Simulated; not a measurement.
# GeF (quartet): from Hartree-Fock to the top rungs, aug-cc-pVTZ, part 2 of 2

Gaussian basis; aug-cc-pVTZ, core rule «outside noble gas», up to 15 orbitals frozen.

### Step 8. CASSCF and MRCISD+Q, 11 electrons in 8 orbitals

The input, in.yaml:

```yaml
crystal:
  periodic: [false, false, false]
  atoms:
    - {symbol: Ge, position_ang: [0.000000, 0.000000, 0.000000]}
    - {symbol: F, position_ang: [0.000000, 0.000000, 1.862700]}
basis:
  gaussian: {orbitals: aug-cc-pVTZ}
magnetization: {spin_polarized: false, initial_magnetization: 3}
correlation: {method: fic_mrcisd_q, electrons: outside_noble_gas, active_space: {window: {electrons: 11, orbitals: 8}, shells: [{species: F, l: s, shell: 2}, {species: F, l: p, shell: 2}, {species: Ge, l: s, shell: 4}, {species: Ge, l: p, shell: 4}]}}
```

Command:

```console
> dft run in.yaml --threads 2 --pin off --events-out ev --progress --plain --max-ram 24576MiB --backend cuda --devices 0, --max-vram 18GiB
```

Log:

```text
Functional definition: HF
  name "HF"
  cite "Fock, Z. Phys. 61, 126 (1930) doi:10.1007/BF01340294"
  parent pbe
  exchange = exact_x
  correlation = 0
1165 factors; integrals over basis functions are off by at most 1.7e-7 eV
mean field evaluation 1: about -59176.2919 eV, gradient 2.4e1 eV
mean field evaluation 2: about -59176.2932 eV, gradient 2.4e1 eV
mean field evaluation 4: about -59178.4570 eV, gradient 3.4e0 eV
mean field evaluation 8: about -59178.6130 eV, gradient 3.0e-1 eV
mean field evaluation 16: about -59176.6095 eV, gradient 1.2e-4 eV
mean field -59178.61368058 eV, -2174.7739400563 hartree, gradient 2.9e-6 eV, S^2 3.750000; 3 other end points of the search recorded, 0 dependent functions left out
reference -59178.61368058 eV, -2174.7739400563 hartree; 22, 19 occupied and 83, 86 virtual orbitals, 1165 factors
state -59179.45249834 eV, -2174.8047660404 hartree
contracted CI cycle   1: correlation 0.00000000 eV, 0.0000000000 hartree, residual 3.92e1 eV
contracted CI cycle   2: correlation -7.16274062 eV, -0.2632258626 hartree, residual 7.10e0 eV
contracted CI cycle   3: correlation -7.48036134 eV, -0.2748982089 hartree, residual 1.62e0 eV
contracted CI cycle   4: correlation -7.50119745 eV, -0.2756639216 hartree, residual 4.49e-1 eV
contracted CI cycle   5: correlation -7.50267679 eV, -0.2757182867 hartree, residual 1.11e-1 eV
contracted CI cycle   6: correlation -7.50276668 eV, -0.2757215898 hartree, residual 3.16e-2 eV
contracted CI cycle   7: correlation -7.50277363 eV, -0.2757218452 hartree, residual 8.62e-3 eV
contracted CI cycle   8: correlation -7.50277416 eV, -0.2757218649 hartree, residual 2.03e-3 eV
contracted CI cycle   9: correlation -7.50277419 eV, -0.2757218661 hartree, residual 4.86e-4 eV
state -59179.45249834 eV, -2174.8047660404 hartree; corrected -59187.42509574 eV, -2175.0977535908 hartree
Total energy: -59187.42509574 eV, -2175.0977535908 hartree
Checks for a lower state left out: starts, orbital_swaps
```

Run time: 14 s. Hardware: 1 × H100 (card shared with other runs) with 2 threads of AMD EPYC 7R13, shared host; peak host memory 0.86 GiB.

From the report: 160 determinants; active occupations 2.00, 2.00, 2.00, 1.97, 1.00, 1.00, 1.00, 0.03.

### Step 9. CASSCF and NEVPT2, 11 electrons in 8 orbitals

The input, in.yaml:

```yaml
crystal:
  periodic: [false, false, false]
  atoms:
    - {symbol: Ge, position_ang: [0.000000, 0.000000, 0.000000]}
    - {symbol: F, position_ang: [0.000000, 0.000000, 1.862700]}
basis:
  gaussian: {orbitals: aug-cc-pVTZ}
magnetization: {spin_polarized: false, initial_magnetization: 3}
correlation: {method: sc_nevpt2, electrons: outside_noble_gas, active_space: {window: {electrons: 11, orbitals: 8}, shells: [{species: F, l: s, shell: 2}, {species: F, l: p, shell: 2}, {species: Ge, l: s, shell: 4}, {species: Ge, l: p, shell: 4}]}}
```

The command is unchanged.

Log:

```text
Functional definition: HF
  name "HF"
  cite "Fock, Z. Phys. 61, 126 (1930) doi:10.1007/BF01340294"
  parent pbe
  exchange = exact_x
  correlation = 0
1165 factors; integrals over basis functions are off by at most 1.7e-7 eV
mean field evaluation 1: about -59176.2919 eV, gradient 2.4e1 eV
mean field evaluation 2: about -59176.2932 eV, gradient 2.4e1 eV
mean field evaluation 4: about -59178.4570 eV, gradient 3.4e0 eV
mean field evaluation 8: about -59178.6130 eV, gradient 3.0e-1 eV
mean field evaluation 16: about -59176.6095 eV, gradient 1.2e-4 eV
mean field -59178.61368058 eV, -2174.7739400563 hartree, gradient 2.9e-6 eV, S^2 3.750000; 3 other end points of the search recorded, 0 dependent functions left out
reference -59178.61368058 eV, -2174.7739400563 hartree; 22, 19 occupied and 83, 86 virtual orbitals, 1165 factors
state -59179.45249834 eV, -2174.8047660404 hartree
state -59179.45249834 eV, -2174.8047660404 hartree; corrected -59186.45871904 eV, -2175.0622399020 hartree
Total energy: -59186.45871904 eV, -2175.0622399020 hartree
Checks for a lower state left out: starts, orbital_swaps
```

Wall time 10 s (1 × H100 (card shared with other runs) with 2 threads of AMD EPYC 7R13, shared host); peak host memory 0.8 GiB.

From the report: 160 determinants; active occupations 2.00, 2.00, 2.00, 1.97, 1.00, 1.00, 1.00, 0.03.

### Step 10. Natural occupations

Natural occupations of the CASSCF valence state about the gap (report; correlated orbitals 3 to 8): 1.998, 1.965, 1.004, 1.002, 1.002, 0.032. The count of effectively unpaired electrons, Σ n²(2 − n)², is 3.01; a single determinant of this spin has 3.

### Step 11. Misses and costs

No level here is safe as a reference; RCCSDT(Q) serves as a yardstick only. Rows without a time are mean-field rows or come out of runs for another level: lower rungs of the coupled-cluster runs, CASSCF and MRCISD of the multireference runs, or the Hartree-Fock search.

Differences are taken before rounding.

```
          method  energy from the lowest ROHF (meV)  from RCCSDT(Q) (meV)   time
             ROHF                               0.0               +8977.4       
             UHF                             -92.7               +8884.7       
            RMP2                           -8532.5                +444.9       
            UMP2                           -8551.1                +426.4       
           RCCSD                           -8623.4                +354.1       
           UCCSD                           -8659.7                +317.8       
        RCCSD(T)                           -8956.3                 +21.1   10 s
        UCCSD(T)                           -8984.7                  -7.2   17 s
         BCCD(T)                           -8956.4                 +21.1  9.5 s
          RCCSDT                           -8969.9                  +7.5       
          UCCSDT                           -8999.8                 -22.3       
       RCCSDT(Q)                           -8977.4                     0   25 s
       UCCSDT(Q)                           -9015.0                 -37.6   26 s
  CASSCF valence                            -838.9               +8138.6       
  NEVPT2 valence                           -7845.1               +1132.4   10 s
  MRCISD valence                           -8341.6                +635.8       
MRCISD+Q valence                           -8811.5                +166.0   14 s
```

Among the levels timed on like hardware and quicker than the yardstick, those that no quicker one beats, quickest first: BCCD(T) (9.5 s, +21.1 meV); UCCSD(T) (17 s, -7.2 meV).

### Step 12. What came out

What follows sums up all 2 parts.

| quantity | value |
| --- | --- |
| RCCSDT(Q) from the ROHF energy | -8.9774 eV |
| RMP2 from RCCSDT(Q) | +444.9 meV |
| UMP2 from RCCSDT(Q) | +426.4 meV |
| RCCSD from RCCSDT(Q) | +354.1 meV |
| RCCSD(T) from RCCSDT(Q) | +21.1 meV |
| UCCSD(T) from RCCSDT(Q) | -7.2 meV |
| UCCSDT(Q) from RCCSDT(Q) | -37.6 meV |
| NEVPT2 valence from RCCSDT(Q) | +1132.4 meV |
| MRCISD+Q valence from RCCSDT(Q) | +166.0 meV |
| T1 diagnostic | 0.029 |
| effectively unpaired electrons | 3.01 |

RCCSD(T) misses by +21.1 meV, 0.2 % of the correlation energy. CCSD(T) misses by +21.1 meV on the restricted determinant and by -7.2 meV on the unrestricted one; the two need not hold the same state or core. One determinant dominates.
